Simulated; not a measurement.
**Ti2O: shifting one sublattice**

This session takes Ti2O and sets out to measure how stiffly every Ti atom is held.

Computed with an electronic-structure code (DFT r2SCAN+U, scalar-relativistic, plane waves, PAW, unless a step's input says otherwise).

1 further run of the same task is left out (it didn't finish).

### 1 The starting structure

The structure is trigonal, space group P-3m1 (No. 164). Conventional cell: a = 2.969 Å, b = 2.969 Å, c = 4.889 Å, α = 90.00°, β = 90.00°, γ = 120.00°. Around Ti (site symmetry 3m) lie 3 O at 2.17 Å. O (site symmetry -3m) has 6 Ti at 2.17 Å as nearest neighbours.

Coordinates:

```
Ti O
1.0
     2.96881    0.00000    0.00000
    -1.48441    2.57107    0.00000
     0.00000    0.00000    4.88874
Ti O
2 1
Direct
  0.66667 0.33333 0.27076
  0.33333 0.66667 0.72924
  0.00000 0.00000 0.00000
```

This cell was relaxed beforehand with the same method: volume 12.44 Å³/atom, gap on the mesh none (metal).

### 2 Zero of the scan

Contents of input.yaml:

```yaml
crystal:
  lattice:
    - [2.9688146634, 0.0, 0.0]
    - [-1.4844073317, 2.5710689176, 0.0]
    - [0.0, 0.0, 4.8887403664]
  atoms:
    - { symbol: Ti, position: [0.6666666667, 0.3333333333, 0.2707615601] }
    - { symbol: Ti, position: [0.3333333333, 0.6666666667, 0.7292384399] }
    - { symbol: O, position: [0.0, 0.0, 0.0] }
basis:
  ecutwfc: 500
kpoints:
  mp_grid: { grid: [18, 18, 10] }
hamiltonian:
  xc: r2scan
  hubbard: { sites: [{ species: Ti, l: d, u_eff: 4.0 }] }
scf:
  occupations: { method: gaussian, width: 0.15 }
output:
  forces: true
  stress: true
  eigenvalues: true
  write_density: true
  write_potential: true
  elf: true
  volumetric_format: npy
```

Started as:

```sh
$ dft run input.yaml --threads 1 --pin off --max-ram 2560MiB --backend cpu --events-out ev --progress --plain --runs-dir out
```

Standard output:

```text
Warning: RAYON_NUM_THREADS=1 ignored (pool sized by the plan → 1); use --threads N
Ti: projections on atomic orbitals take those of the free atom [Ne] 3s2 3p6 3d2 4s2, of charge +0.00 (hamiltonian.pseudopotentials.projection_atoms); the dataset's partial waves leave at most 4.1e-7 of an orbital's norm unspanned inside its sphere
O: projections on atomic orbitals take those of the free atom [He] 2s2 2p4, of charge +0.00 (hamiltonian.pseudopotentials.projection_atoms); the dataset's partial waves leave at most 1.9e-8 of an orbital's norm unspanned inside its sphere
Engine: dft, x86_64-unknown-linux-gnu
Pseudopotentials: kind: paw
Pseudopotential: Ti, paw, valence charge 12, recommended cutoff 500 eV (meta_gga), Ti.paw
Pseudopotential: O, paw, valence charge 6, recommended cutoff 500 eV (meta_gga), O.paw
Functional definition: r2SCAN
  parameter k0 = 0.174
  parameter k1 = 0.065
  parameter a1 = 4.9479
  exchange = r2scan_x(k0 = k0, k1 = k1, a1 = a1)
  correlation = r2scan_c
Crystal: 3 atoms, lattice volume = 37.316 Å³
Basis set: ecut = 500 eV, 965 PW (Γ), exchange–correlation on 96×96×144 points (64 copies of the dense FFT grid, shifted against one another)
Bands: 19, of which v1, the nominal top of the filled ones, is band 15 counted from 1 (14 counted from 0)
Symmetry: 12 space group operations
Space group: P-3m1 (ITA 164), of the structure as read, at distance tolerance 3.3e-5 Å
k-points: 330 of 3240
Non-local potential: Ti, projectors of the file, l = 0: 3, l = 1: 2, l = 2: 3, l = 3: 1
Non-local potential: O, projectors of the file, l = 0: 2, l = 1: 2, l = 2: 1
PAW form: soft (Blöchl's): semilocal exchange-correlation on the pseudo side does not see the compensation charge
PAW frozen core: Ti, regenerated for the run's functional (the file was generated under x = pbe(κ = 0.804, μ = 0.2195149727645171), c = pbe(β = 0.06672455060314922))
PAW frozen core: O, regenerated for the run's functional (the file was generated under x = pbe(κ = 0.804, μ = 0.2195149727645171), c = pbe(β = 0.06672455060314922))
PAW one-centre angular grid: Ti, 590 points (default); XC on 160 Gauss nodes
PAW one-centre angular grid: O, 302 points (default); XC on 160 Gauss nodes
Initial density: superposition of atomic densities (chi_scale 0.1, normalization cell, long waves of neutral atoms under a Hubbard term (reshape's long-wave potential 0.16 eV rms, cloud 2.26 Å wide))
Initial wavefunctions: pseudopotential atomic-orbital guess
Functional: x = r2scan, c = r2scan; τ floored in thin density (d = 2e-4 eV/Å³)
SCF iter   1: F=—  HF=-5574.979537 eV  |F-HF|=—  |Δ(HF+E_count)|=         —  Δρ=1.22e-1  dr2=1.25e1  dr2_τ=9.78e-2  ethr=3.10e-3  ⟨swp⟩=4.4  Hψ=23859  notcnv=0
preconditioner: auto → Kerker (q_TF=auto, 2.631 Å⁻¹)  [metal: Δε(μ)=0.015 eV  Ē_g=7.673 eV  σ=0.150 eV  W_gap=0.06  n_scr=10 (ndim 8)  ℏωp=22.7 eV  f_vac=0.000  D(μ)=0.76/eV (n_scr^D=2)]
SCF iter   2: F=—  HF=-5573.341995 eV  |F-HF|=—  |Δ(HF+E_count)|=    1.64e0  Δρ=5.03e-2  dr2=3.65e0  dr2_τ=1.22e-1  ethr=3.10e-3  ⟨swp⟩=2.2  Hψ=12624  notcnv=0
SCF iter   3: F=—  HF=-5572.975343 eV  |F-HF|=—  |Δ(HF+E_count)|=   3.67e-1  Δρ=3.03e-2  dr2=1.44e0  dr2_τ=4.49e-2  ethr=3.10e-3  ⟨swp⟩=2.1  Hψ=12519  notcnv=0
SCF iter   4: F=—  HF=-5572.694718 eV  |F-HF|=—  |Δ(HF+E_count)|=   2.81e-1  Δρ=9.46e-3  dr2=7.85e-2  dr2_τ=4.27e-3  ethr=3.10e-3  ⟨swp⟩=2.6  Hψ=9752  notcnv=0
SCF iter   5: F=—  HF=-5572.694180 eV  |F-HF|=—  |Δ(HF+E_count)|=   5.37e-4  Δρ=4.05e-3  dr2=4.27e-3  dr2_τ=5.22e-4  ethr=2.62e-4  ⟨swp⟩=2.1  Hψ=10630  notcnv=0
SCF iter   6: F=—  HF=-5572.697970 eV  |F-HF|=—  |Δ(HF+E_count)|=   3.79e-3  Δρ=1.33e-3  dr2=4.94e-4  dr2_τ=2.93e-5  ethr=1.42e-5  ⟨swp⟩=2.6  Hψ=10183  notcnv=0
SCF iter   7: F=—  HF=-5572.698414 eV  |F-HF|=—  |Δ(HF+E_count)|=   4.44e-4  Δρ=5.81e-4  dr2=5.78e-5  dr2_τ=5.73e-6  ethr=1.65e-6  ⟨swp⟩=2.2  Hψ=10400  notcnv=0
SCF iter   8: F=—  HF=-5572.698527 eV  |F-HF|=—  |Δ(HF+E_count)|=   1.13e-4  Δρ=2.72e-4  dr2=1.94e-5  dr2_τ=6.79e-7  ethr=1.93e-7  ⟨swp⟩=2.0  Hψ=11230  notcnv=0
SCF iter   9: F=—  HF=-5572.698545 eV  |F-HF|=—  |Δ(HF+E_count)|=   1.72e-5  Δρ=1.02e-4  dr2=3.57e-6  dr2_τ=2.88e-7  ethr=6.48e-8  ⟨swp⟩=2.0  Hψ=11299  notcnv=0
SCF iter  10: F=—  HF=-5572.698545 eV  |F-HF|=—  |Δ(HF+E_count)|=   3.57e-8  Δρ=2.42e-5  dr2=2.15e-7  dr2_τ=1.49e-8  ethr=1.19e-8  ⟨swp⟩=2.9  Hψ=11084  notcnv=0
SCF iter  11: F=-5572.698545 eV  HF=-5572.698545 eV  |F-HF|=1.59e-8  |Δ(HF+E_count)|=   2.09e-8  Δρ=1.00e-5  dr2=2.53e-8  dr2_τ=4.65e-9  ethr=3.33e-10  ⟨swp⟩=11.0  Hψ=43471  notcnv=0
SCF 1 converged in 11 iterations: F = -5572.698545 eV  dr2 = 2.53e-8
SCF converged after 11 iterations
Free energy (F): -5572.698545 eV
Harris-Foulkes:  -5572.698545 eV  (|F-HF|=1.59e-8)
Internal energy: -5572.684661 eV  (E = F + TS)
E sigma→0 (E₀):  -5572.691603 eV
Entropy (-TS):   -0.013884 eV (-4.628 meV/atom)
Fermi energy:    15.616500 eV
--- Per-component energies (eV) ---
  E_band       = -302.299234
  E_kinetic    = 722.361935
  E_local      = -1768.965230  (includes V_loc(G=0)·N_el)
  E_nonlocal   = 59.561701
  E_hartree    = 711.673567
  E_xc         = -261.117508
  E_vxc        = -373.367880  (∫ρ·V_xc dr)
  E_hubbard    = 7.860237  (on-site DFT+U / exact-exchange correction)
  E_vhub       = 4.700707  (the Hubbard potential's part of the band-sum identity)
  E_paw        = -2272.060158  (= ΣΔE_a)
  E_vpaw       = -394.678880  (= ΣTr[D̂ρ^β])
  E_aug_tail   = 0.001276  (compensation charges beyond the density's cutoff)
  E_vtau       = 24.739513  (kinetic-family band-sum trace: ∫τ·v_τ [+ j·A + Jᵃ·Aᵃ] dr)
  E_ewald      = -2771.461625
  E_core_change = -0.538855  (= ΣΔE_core)
  E_smearing   = -0.013884  (= −TS)
  E_closure    = -0.000000  (closes the sum)
  Σ components = -5572.698545   (vs F -5572.698545, Δ=0.00e0)
--- Forces (eV/Å), atoms counted from 1 ---
  atom   1  Ti     0.00000000    -0.00000000    -0.01098342
  atom   2  Ti    -0.00000000     0.00000000     0.01098342
  atom   3  O      0.00000000    -0.00000000     0.00000000
  max |Σ_I F_I| component: 9.25e-18 eV/Å
--- Stress (GPa, compression-positive) ---
        0.004783       0.000000       0.000000
        0.000000       0.004783      -0.000000
        0.000000      -0.000000       0.089922
  P = ⅓ Tr σ = 0.0332 GPa (0.332 kbar)
--- Band table (eV; the first three rows and the last of 330) ---
  k-point 0: bands = ["-45.0515", "-44.9305", "-20.5490", "-19.9808", "-19.9808", "-19.9041", "-19.9041", "-19.8943", "-7.0389", "7.3907", "9.2647", "9.2647", "10.7650", "14.9076", "15.5028", "16.2066", "16.2066", "16.7327", "16.7327"]
  k-point 1: bands = ["-45.0495", "-44.9330", "-20.5344", "-19.9798", "-19.9798", "-19.9103", "-19.9050", "-19.9050", "-7.0341", "7.3251", "9.2597", "9.2597", "10.9101", "14.7509", "15.6490", "16.1775", "16.1775", "16.7621", "16.7621"]
  k-point 2: bands = ["-45.0437", "-44.9399", "-20.4921", "-19.9771", "-19.9771", "-19.9565", "-19.9077", "-19.9077", "-7.0219", "7.1688", "9.2466", "9.2466", "11.2970", "14.4491", "15.9077", "16.0944", "16.0944", "16.8886", "16.8886"]
  k-point 329: bands = ["-44.9147", "-44.9147", "-20.3642", "-20.3642", "-20.2937", "-20.2540", "-19.9856", "-19.9856", "-6.4206", "7.5621", "7.5621", "8.2339", "14.4054", "14.5643", "14.5643", "16.8207", "16.8207", "17.1782", "18.2958"]
Occupation matrices written to <dir>
```

Wall time 24 s (1 thread of Intel Xeon Platinum 8559C (Emerald Rapids), shared host); peak memory 0.9 GiB.

Density in a lattice plane of the grid's cell (edges 2.97 and 4.89 Å, at 0.000 of the third edge), which holds O.

Values in e/Å³, 12 rows by 8 columns:
```
4.39 2.50 0.72 0.23 0.15 0.23 0.72 2.50
0.79 0.57 0.31 0.27 0.30 0.27 0.31 0.57
0.21 0.20 0.23 0.45 0.68 0.46 0.23 0.20
0.15 0.16 0.22 0.40 0.55 0.40 0.22 0.16
0.17 0.17 0.20 0.25 0.28 0.25 0.20 0.17
0.17 0.18 0.20 0.22 0.23 0.22 0.20 0.18
0.17 0.17 0.20 0.25 0.28 0.25 0.20 0.17
0.15 0.16 0.22 0.40 0.55 0.40 0.22 0.16
0.21 0.20 0.23 0.46 0.68 0.45 0.23 0.20
0.79 0.57 0.31 0.27 0.30 0.27 0.31 0.57
4.39 2.50 0.72 0.23 0.15 0.23 0.72 2.50
7.59 4.81 1.13 0.27 0.14 0.27 1.13 4.81
```
Columns run along the first of these edges and rows up along the second, over one cell in 8 and 12 even steps from the bottom left corner. Atoms in the plane (fractional): O at (0.00, 0.00).

ELF in the same plane.

Values, 12 rows by 8 columns:
```
0.73 0.81 0.67 0.17 0.05 0.17 0.67 0.81
0.71 0.60 0.20 0.07 0.09 0.07 0.20 0.60
0.22 0.14 0.07 0.20 0.32 0.19 0.08 0.14
0.31 0.23 0.13 0.17 0.23 0.17 0.13 0.23
0.60 0.52 0.32 0.18 0.15 0.18 0.32 0.52
0.69 0.64 0.50 0.33 0.26 0.33 0.50 0.64
0.60 0.52 0.32 0.18 0.15 0.18 0.32 0.52
0.31 0.23 0.13 0.17 0.23 0.17 0.13 0.23
0.22 0.14 0.08 0.19 0.32 0.20 0.07 0.14
0.71 0.60 0.20 0.07 0.09 0.07 0.20 0.60
0.73 0.81 0.67 0.17 0.05 0.17 0.67 0.81
0.20 0.69 0.78 0.34 0.08 0.34 0.78 0.69
```
Columns run along the first of these edges and rows up along the second, over one cell in 8 and 12 even steps from the bottom left corner. Atoms in the plane (fractional): O at (0.00, 0.00).

Both are smooth fields of the valence electrons: close to the nuclei they are not physical.

Maxima of ELF outside the ion cores: 0.87 between the atoms, 1.8 Å from Ti; 0.82 in the shell around O, 0.6 Å from O.

Reference values: F = -5572.6985 eV; pressure 0.03 GPa; largest force 0.011 eV/Å; gap on the mesh none (metal).

### 3 The scan: shifting one sublattice

Every Ti atom is moved by x along the Cartesian unit vector (0.707, 0.707, 0.000); the cell and all other atoms stay fixed. Forces below are components along that vector, summed over the moved atoms.

### 4 x = -0.300 Å

Contents of input.yaml:

```yaml
crystal:
  lattice:
    - [2.9688146634, 0.0, 0.0]
    - [-1.4844073317, 2.5710689176, 0.0]
    - [0.0, 0.0, 4.8887403664]
  atoms:
    - { symbol: Ti, position: [0.5539595564, 0.2508260023, 0.2707615601] }
    - { symbol: Ti, position: [0.2206262231, 0.5841593356, 0.7292384399] }
    - { symbol: O, position: [0.0, 0.0, 0.0] }
basis:
  ecutwfc: 500
kpoints:
  mp_grid: { grid: [18, 18, 10] }
hamiltonian:
  xc: r2scan
  hubbard: { sites: [{ species: Ti, l: d, u_eff: 4.0 }] }
scf:
  occupations: { method: gaussian, width: 0.15 }
output:
  forces: true
  stress: true
  eigenvalues: true
```

Started as:

```sh
$ dft run input.yaml --threads 1 --pin off --max-ram 2560MiB --backend cpu --events-out ev --progress --plain --runs-dir out
```

Standard output:

```text
Warning: RAYON_NUM_THREADS=1 ignored (pool sized by the plan → 1); use --threads N
Ti: projections on atomic orbitals take those of the free atom [Ne] 3s2 3p6 3d2 4s2, of charge +0.00 (hamiltonian.pseudopotentials.projection_atoms); the dataset's partial waves leave at most 4.1e-7 of an orbital's norm unspanned inside its sphere
O: projections on atomic orbitals take those of the free atom [He] 2s2 2p4, of charge +0.00 (hamiltonian.pseudopotentials.projection_atoms); the dataset's partial waves leave at most 1.9e-8 of an orbital's norm unspanned inside its sphere
[... 10 set-up lines as earlier in the session ...]
Crystal: 3 atoms, lattice volume = 37.316 Å³
Basis set: ecut = 500 eV, 965 PW (Γ), exchange–correlation on 96×96×144 points (64 copies of the dense FFT grid, shifted against one another)
Bands: 19, of which v1, the nominal top of the filled ones, is band 15 counted from 1 (14 counted from 0)
Symmetry: 1 space group operations
Space group: P1 (ITA 1), of the structure as read, at distance tolerance 3.3e-5 Å
k-points: 1624 of 3240 (time reversal used)
[... 10 set-up lines as earlier in the session ...]
SCF iter   1: F=—  HF=-5574.539946 eV  |F-HF|=—  |Δ(HF+E_count)|=         —  Δρ=1.17e-1  dr2=1.21e1  dr2_τ=8.39e-2  ethr=3.10e-3  ⟨swp⟩=4.2  Hψ=116805  notcnv=0
preconditioner: auto → Kerker (q_TF=auto, 2.631 Å⁻¹)  [metal: Δε(μ)=0.001 eV  Ē_g=7.737 eV  σ=0.150 eV  W_gap=0.00  n_scr=10 (ndim 8)  ℏωp=22.7 eV  f_vac=0.000  D(μ)=0.91/eV (n_scr^D=2)]
SCF iter   2: F=—  HF=-5573.007293 eV  |F-HF|=—  |Δ(HF+E_count)|=    1.53e0  Δρ=5.05e-2  dr2=3.73e0  dr2_τ=1.07e-1  ethr=3.10e-3  ⟨swp⟩=2.1  Hψ=61853  notcnv=0
SCF iter   3: F=—  HF=-5572.618878 eV  |F-HF|=—  |Δ(HF+E_count)|=   3.88e-1  Δρ=3.08e-2  dr2=1.42e0  dr2_τ=4.96e-2  ethr=3.10e-3  ⟨swp⟩=2.0  Hψ=61714  notcnv=0
SCF iter   4: F=—  HF=-5572.356343 eV  |F-HF|=—  |Δ(HF+E_count)|=   2.63e-1  Δρ=1.04e-2  dr2=7.79e-2  dr2_τ=4.18e-3  ethr=3.10e-3  ⟨swp⟩=2.8  Hψ=49373  notcnv=0
SCF iter   5: F=—  HF=-5572.368707 eV  |F-HF|=—  |Δ(HF+E_count)|=   1.24e-2  Δρ=5.44e-3  dr2=6.38e-3  dr2_τ=6.53e-4  ethr=2.60e-4  ⟨swp⟩=2.0  Hψ=54939  notcnv=0
SCF iter   6: F=—  HF=-5572.381737 eV  |F-HF|=—  |Δ(HF+E_count)|=   1.30e-2  Δρ=3.45e-3  dr2=3.15e-3  dr2_τ=1.35e-4  ethr=2.13e-5  ⟨swp⟩=2.7  Hψ=56300  notcnv=0
SCF iter   7: F=—  HF=-5572.386603 eV  |F-HF|=—  |Δ(HF+E_count)|=   4.87e-3  Δρ=3.63e-3  dr2=5.07e-3  dr2_τ=2.18e-4  ethr=1.05e-5  ⟨swp⟩=3.1  Hψ=57917  notcnv=0
SCF iter   8: F=—  HF=-5572.396648 eV  |F-HF|=—  |Δ(HF+E_count)|=   1.00e-2  Δρ=3.29e-3  dr2=4.84e-3  dr2_τ=2.17e-4  ethr=1.05e-5  ⟨swp⟩=2.6  Hψ=63554  notcnv=0
SCF iter   9: F=—  HF=-5572.399310 eV  |F-HF|=—  |Δ(HF+E_count)|=   2.66e-3  Δρ=1.36e-3  dr2=7.07e-4  dr2_τ=3.31e-5  ethr=1.05e-5  ⟨swp⟩=2.1  Hψ=61136  notcnv=0
SCF iter  10: F=—  HF=-5572.399634 eV  |F-HF|=—  |Δ(HF+E_count)|=   3.24e-4  Δρ=6.63e-4  dr2=1.10e-4  dr2_τ=5.41e-6  ethr=2.36e-6  ⟨swp⟩=2.2  Hψ=52786  notcnv=0
SCF iter  11: F=—  HF=-5572.399788 eV  |F-HF|=—  |Δ(HF+E_count)|=   1.54e-4  Δρ=3.98e-4  dr2=2.76e-5  dr2_τ=2.90e-6  ethr=3.66e-7  ⟨swp⟩=2.0  Hψ=55448  notcnv=0
SCF iter  12: F=—  HF=-5572.399892 eV  |F-HF|=—  |Δ(HF+E_count)|=   1.03e-4  Δρ=2.26e-4  dr2=8.49e-6  dr2_τ=6.62e-7  ethr=9.21e-8  ⟨swp⟩=2.2  Hψ=56430  notcnv=0
SCF iter  13: F=—  HF=-5572.399944 eV  |F-HF|=—  |Δ(HF+E_count)|=   5.20e-5  Δρ=1.71e-4  dr2=6.88e-6  dr2_τ=4.86e-7  ethr=2.83e-8  ⟨swp⟩=2.6  Hψ=57881  notcnv=0
SCF iter  14: F=—  HF=-5572.399963 eV  |F-HF|=—  |Δ(HF+E_count)|=   1.92e-5  Δρ=1.37e-4  dr2=4.30e-6  dr2_τ=4.77e-7  ethr=2.29e-8  ⟨swp⟩=2.5  Hψ=57193  notcnv=0
SCF iter  15: F=—  HF=-5572.399971 eV  |F-HF|=—  |Δ(HF+E_count)|=   7.66e-6  Δρ=7.25e-5  dr2=1.08e-6  dr2_τ=9.73e-8  ethr=1.43e-8  ⟨swp⟩=2.2  Hψ=56334  notcnv=0
SCF iter  16: F=—  HF=-5572.399975 eV  |F-HF|=—  |Δ(HF+E_count)|=   4.19e-6  Δρ=4.52e-5  dr2=7.80e-7  dr2_τ=3.31e-8  ethr=3.61e-9  ⟨swp⟩=2.2  Hψ=56187  notcnv=0
SCF iter  17: F=—  HF=-5572.399976 eV  |F-HF|=—  |Δ(HF+E_count)|=   1.32e-6  Δρ=3.93e-5  dr2=7.09e-7  dr2_τ=3.40e-8  ethr=2.60e-9  ⟨swp⟩=2.0  Hψ=55780  notcnv=0
SCF iter  18: F=—  HF=-5572.399977 eV  |F-HF|=—  |Δ(HF+E_count)|=   4.28e-7  Δρ=2.22e-5  dr2=1.63e-7  dr2_τ=6.81e-9  ethr=2.36e-9  ⟨swp⟩=2.6  Hψ=51332  notcnv=0
SCF iter  19: F=-5572.399977 eV  HF=-5572.399977 eV  |F-HF|=1.02e-9  |Δ(HF+E_count)|=   2.17e-7  Δρ=1.01e-5  dr2=3.30e-8  dr2_τ=1.69e-9  ethr=3.33e-10  ⟨swp⟩=7.2  Hψ=141471  notcnv=0
SCF 1 converged in 19 iterations: F = -5572.399977 eV  dr2 = 3.30e-8
SCF converged after 19 iterations
Free energy (F): -5572.399977 eV
Harris-Foulkes:  -5572.399977 eV  (|F-HF|=1.02e-9)
Internal energy: -5572.392161 eV  (E = F + TS)
E sigma→0 (E₀):  -5572.396069 eV
Entropy (-TS):   -0.007816 eV (-2.605 meV/atom)
Fermi energy:    15.634445 eV
--- Per-component energies (eV) ---
  E_band       = -301.106714
  E_kinetic    = 725.058926
  E_local      = -1789.367534  (includes V_loc(G=0)·N_el)
  E_nonlocal   = 60.537600
  E_hartree    = 721.846864
  E_xc         = -261.480267
  E_vxc        = -373.934563  (∫ρ·V_xc dr)
  E_hubbard    = 7.462642  (on-site DFT+U / exact-exchange correction)
  E_vhub       = 3.891806  (the Hubbard potential's part of the band-sum identity)
  E_paw        = -2272.870360  (= ΣΔE_a)
  E_vpaw       = -395.783651  (= ΣTr[D̂ρ^β])
  E_aug_tail   = 0.001249  (compensation charges beyond the density's cutoff)
  E_vtau       = 24.795924  (kinetic-family band-sum trace: ∫τ·v_τ [+ j·A + Jᵃ·Aᵃ] dr)
  E_ewald      = -2763.042425
  E_core_change = -0.538855  (= ΣΔE_core)
  E_smearing   = -0.007816  (= −TS)
  E_closure    = 0.000000  (closes the sum)
  Σ components = -5572.399977   (vs F -5572.399977, Δ=0.00e0)
--- Forces (eV/Å), atoms counted from 1 ---
  atom   1  Ti     1.03380975     0.71851330     0.58803210
  atom   2  Ti     0.46154811     0.77575356    -0.46351055
  atom   3  O     -1.49532008    -1.49433403    -0.12477430
  max |Σ_I F_I| component: 2.53e-4 eV/Å
--- Stress (GPa, compression-positive) ---
        7.690438       4.352036       2.418340
        4.352050       7.047377      -0.131678
        2.418319      -0.131660      11.281346
  P = ⅓ Tr σ = 8.6731 GPa (86.731 kbar)
--- Band table (eV; the first three rows and the last of 1624) ---
  k-point 0: bands = ["-44.9152", "-44.7926", "-20.4745", "-19.9894", "-19.9558", "-19.7430", "-19.7004", "-19.6630", "-7.0639", "7.3255", "9.1331", "9.1750", "10.7884", "14.2307", "15.4990", "16.1290", "16.3387", "16.7025", "16.9436"]
  k-point 1: bands = ["-44.9131", "-44.7951", "-20.4594", "-19.9912", "-19.9555", "-19.7567", "-19.7015", "-19.6634", "-7.0587", "7.2628", "9.1293", "9.1735", "10.9238", "14.1958", "15.4630", "16.1054", "16.3254", "16.7649", "17.0193"]
  k-point 2: bands = ["-44.9071", "-44.8022", "-20.4158", "-19.9988", "-19.9548", "-19.7952", "-19.7033", "-19.6643", "-7.0451", "7.1129", "9.1193", "9.1674", "11.2869", "14.0842", "15.3832", "16.0386", "16.3301", "16.9194", "17.1974"]
  k-point 1623: bands = ["-44.7880", "-44.7697", "-20.5000", "-20.3562", "-20.0408", "-19.9032", "-19.8561", "-19.8198", "-6.5281", "6.7998", "8.0968", "8.7834", "13.8887", "14.1506", "14.7356", "15.3794", "17.0769", "18.0887", "18.4156"]
Occupation matrices written to <dir>
Warning: the largest footprint on record is within 20.0 MiB over the run's memory maximum of 2.50 GiB, but the memory guard recorded no overrun: it can forgive a reading, as where handing back freed memory lowers it. This warning does not change the exit status.
```

Wall time 3.9 min (1 thread of Intel Xeon Platinum 8559C (Emerald Rapids), shared host); peak memory 2.7 GiB.

(Part 1 of 2 ends here.)
